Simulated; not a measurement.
# BiTe: symmetry broken, then relaxed and further scans

Aim: for BiTe, disturb the structure and relax it again and break the symmetry and see whether a relaxation comes back.

Computed with an electronic-structure code (DFT PBE, scalar-relativistic, plane waves, PAW, unless a step's input says otherwise).

1 further run of the same task is left out (set aside as unsound or not needed).

## (1) The starting structure

It takes space group Fm-3m (No. 225, cubic). The conventional cell has a = 6.502 Å, b = 6.502 Å, c = 6.502 Å, α = 90.00°, β = 90.00°, γ = 90.00°. Around Bi (site symmetry m-3m) lie 6 Te at 3.25 Å. Te (site symmetry m-3m) is surrounded by 6 Bi at 3.25 Å.

Structure file:

```cif
data_structure
_symmetry_space_group_name_H-M 'P 1'
_symmetry_Int_Tables_number 1
_cell_length_a 4.5979
_cell_length_b 4.5979
_cell_length_c 4.5979
_cell_angle_alpha 60.000
_cell_angle_beta 60.000
_cell_angle_gamma 60.000
_cell_volume 68.73
loop_
_atom_site_label
_atom_site_type_symbol
_atom_site_fract_x
_atom_site_fract_y
_atom_site_fract_z
_atom_site_occupancy
Bi1 Bi 0.00000 0.00000 0.00000 1
Te1 Te 0.50000 0.50000 0.50000 1
```

This cell was relaxed beforehand with the same method: volume 34.37 Å³/atom, gap on the mesh none (metal).

## (2) Zero of the scan

File input.yaml:

```yaml
crystal:
  lattice:
    - [0.0, 3.2511941621, 3.2511941621]
    - [3.2511941621, 0.0, 3.2511941621]
    - [3.2511941621, 3.2511941621, 0.0]
  atoms:
    - { symbol: Bi, position: [0.0, 0.0, 0.0] }
    - { symbol: Te, position: [0.5, 0.5, 0.5] }
basis:
  ecutwfc: 420
kpoints:
  mp_grid: { grid: [10, 10, 10] }
hamiltonian:
  xc: pbe
scf:
  occupations: { method: gaussian, width: 0.15 }
output:
  forces: true
  stress: true
  eigenvalues: true
  write_density: true
  write_potential: true
  elf: true
  volumetric_format: npy
```

Command:

```bash
> dft run input.yaml --threads 1 --pin off --max-ram 2560MiB --backend cpu --events-out ev --progress --plain --runs-dir out
```

The log of the run (excerpt; [...] marks lines left out):

```text
Warning: RAYON_NUM_THREADS=1 ignored (pool sized by the plan → 1); use --threads N
[...]
Pseudopotentials: kind: paw
Pseudopotential: Bi, paw, valence charge 15, recommended cutoff 420 eV (normal), Bi.paw
Pseudopotential: Te, paw, valence charge 16, recommended cutoff 420 eV (normal), Te.paw
Functional definition: PBE
[...]
Crystal: 2 atoms, lattice volume = 68.732 Å³
Basis set: ecut = 420 eV, 1363 PW (Γ), exchange–correlation on 64×64×64 points (8 copies of the dense FFT grid, shifted against one another)
Bands: 20, of which v1, the nominal top of the filled ones, is band 16 counted from 1 (15 counted from 0)
Symmetry: 48 space group operations
Space group: Fm-3m (ITA 225), of the structure as read, at distance tolerance 4.1e-5 Å
[...]
SCF converged after 6 iterations
Free energy (F): -19376.659243 eV
[...]
E sigma→0 (E₀):  -19376.650927 eV
Entropy (-TS):   -0.016634 eV (-8.317 meV/atom)
Fermi energy:    9.600316 eV
[...]
--- Forces (eV/Å), atoms counted from 1 ---
  atom   1  Bi    -0.00000000     0.00000000     0.00000000
  atom   2  Te     0.00000000    -0.00000000     0.00000000
[...]
--- Stress (GPa, compression-positive) ---
        0.048527       0.000000       0.000000
       -0.000000       0.048527       0.000000
        0.000000       0.000000       0.048527
  P = ⅓ Tr σ = 0.0485 GPa (0.485 kbar)
--- Band table (eV; the first three rows and the last of 47) ---
  k-point 0: bands = ["-27.6474", "-27.6474", "-27.6466", "-27.6466", "-27.6466", "-13.5568", "-13.5568", "-13.5547", "-13.5547", "-13.5547", "-3.8210", "1.4216", "7.0895", "7.0895", "7.0895", "11.7186", "11.7186", "11.7186", "14.3089", "14.3089"]
[...]
```

Wall time 6.8 s (1 thread of AMD EPYC (Zen 3), shared host); peak memory 0.4 GiB.

The maps below are laid out on this run's own conventional cell (a, b, c = 6.502, 6.502, 6.502 Å).

Density in a lattice plane of the grid's cell (edges 6.50 and 6.50 Å, at 0.000 of the third edge), which holds Bi and Te.

Ten even steps from ' ' (0.05 e/Å³) to '@' (16.27 e/Å³):
```
----::              ::++##++::              ::--
::..                  ......                  ..
                                                
                                                
                                                
                                                
                                                
....                  ..::..                  ..
##++::              ::------::              ::++
@@%%--              ::==++==::              --%%
##++::              ::------::              ::++
....                  ..::..                  ..
                                                
                                                
                                                
                                                
                                                
::..                  ......                  ..
----::              ::++##++::              ::--
++==::              --%%@@%%--              ::==
```
Columns run along the first of these edges and rows up along the second, over one cell in 24 and 20 even steps from the bottom left corner. Atoms in the plane (fractional): Bi at (0.00, 0.00), Bi at (0.50, 0.50), Te at (0.00, 0.50), Te at (0.50, 0.00).

ELF in the same plane.

Ten even steps from ' ' (0.04) to '@' (0.61):
```
....==##**++**@@@@##==      ==##@@@@**++**##==..
==++##**++====##@@%%##++==++##%%@@##====++****++
********==--::++%%@@@@%%%%%%@@@@%%++::--==******
++++++==::....::++##@@@@@@@@@@##==::....::==++++
****++--::..  ..::--++******++--::      ::--++**
@@@@@@##++::....::==++++++++++==::....::==##@@@@
%%%%@@@@%%++::--==**************==--::++%%@@@@%%
==++##%%@@##====++**##++==++****++====##@@%%##++
    ==##@@@@**++**##==......==##**++**@@@@##==  
::  ::##@@@@**++**##--..%%..--##**++**@@@@##::  
    ==##@@@@**++**##==......==##**++**@@@@##==  
==++##%%@@##====++****++==++##**++====##@@%%##++
%%%%@@@@%%++::--==**************==--::++%%@@@@%%
@@@@@@##==::....::==++++++++++==::....::++##@@@@
****++--::      ::--++******++--::..  ..::--++**
++++++==::....::==##@@@@@@@@@@##++::....::==++++
********==--::++%%@@@@%%%%%%@@@@%%++::--==******
==++****++====##@@%%##++==++##%%@@##====++**##++
....==##**++**@@@@##==      ==##@@@@**++**##==..
%%..--##**++**@@@@##::  ::  ::##@@@@**++**##--..
```
Columns run along the first of these edges and rows up along the second, over one cell in 24 and 20 even steps from the bottom left corner. Atoms in the plane (fractional): Bi at (0.00, 0.00), Bi at (0.50, 0.50), Te at (0.00, 0.50), Te at (0.50, 0.00).

Both are smooth fields of the valence electrons: close to the nuclei they are not physical.

Outside the cores ELF peaks at 0.62 on the Te–Bi line, 1.3 Å from Te; 0.62 beside Te, off the lines to its neighbours, 1.3 Å from Te.

Reference values: F = -19376.6592 eV; pressure 0.05 GPa; largest force 0.000 eV/Å; gap on the mesh none (metal).

## (3) Breaking the symmetry

All atoms moved at random, sigma 0.15 Å a component, cell strained at random, sigma 0.03. Displacements in the unstrained cell, with the mean shift removed:

| atom | ux (Å) | uy (Å) | uz (Å) |
| --- | --- | --- | --- |
| Bi1 | 0.082 | -0.013 | 0.019 |
| Te2 | -0.082 | 0.013 | -0.019 |

Strain (xx, yy, zz, yz, xz, xy; engineering shear): (0.0054, 0.0190, 0.0585, 0.0309, 0.0134, -0.0145).

## (4) Single point of the disturbed structure

File input.yaml:

```yaml
crystal:
  lattice:
    - [-0.0017456877, 3.3632723257, 3.4917611277]
    - [3.2905443589, 0.0266724353, 3.4633430047]
    - [3.2451713769, 3.2894812207, 0.0720454173]
  atoms:
    - { symbol: Bi, position: [-0.0116346499, 0.0173775337, 0.0077804896] }
    - { symbol: Te, position: [0.5116346499, 0.4826224663, 0.4922195104] }
basis:
  ecutwfc: 420
kpoints:
  mp_grid: { grid: [10, 10, 10] }
hamiltonian:
  xc: pbe
scf:
  occupations: { method: gaussian, width: 0.15 }
output:
  forces: true
  stress: true
  eigenvalues: true
```

Command:

```bash
> dft run input.yaml --threads 1 --pin off --max-ram 2560MiB --backend cpu --events-out ev --progress --plain --runs-dir out
```

The log of the run (excerpt; [...] marks lines left out):

```text
Warning: RAYON_NUM_THREADS=1 ignored (pool sized by the plan → 1); use --threads N
[...]
[... 4 set-up lines as earlier in the session ...]
[...]
Crystal: 2 atoms, lattice volume = 74.516 Å³
[...]
--- Stress (GPa, compression-positive) ---
       -1.061081       0.021658      -0.076440
        0.021658      -2.440180      -0.103976
       -0.076440      -0.103976      -4.106888
  P = ⅓ Tr σ = -2.5360 GPa (-25.360 kbar)
--- Band table (eV; the first three rows and the last of 504) ---
  k-point 0: bands = ["-28.6937", "-28.6916", "-28.6801", "-28.6722", "-28.6696", "-14.7282", "-14.7243", "-14.7068", "-14.6921", "-14.6890", "-4.5236", "0.0099", "5.7785", "6.0398", "6.5347", "9.7183", "10.4100", "10.8740", "13.0821", "13.3796"]
[...]
```

It took 1.7 min on 1 thread of AMD EPYC (Zen 3), shared host; peak memory 0.95 GiB.

[end of part 1 of 4]
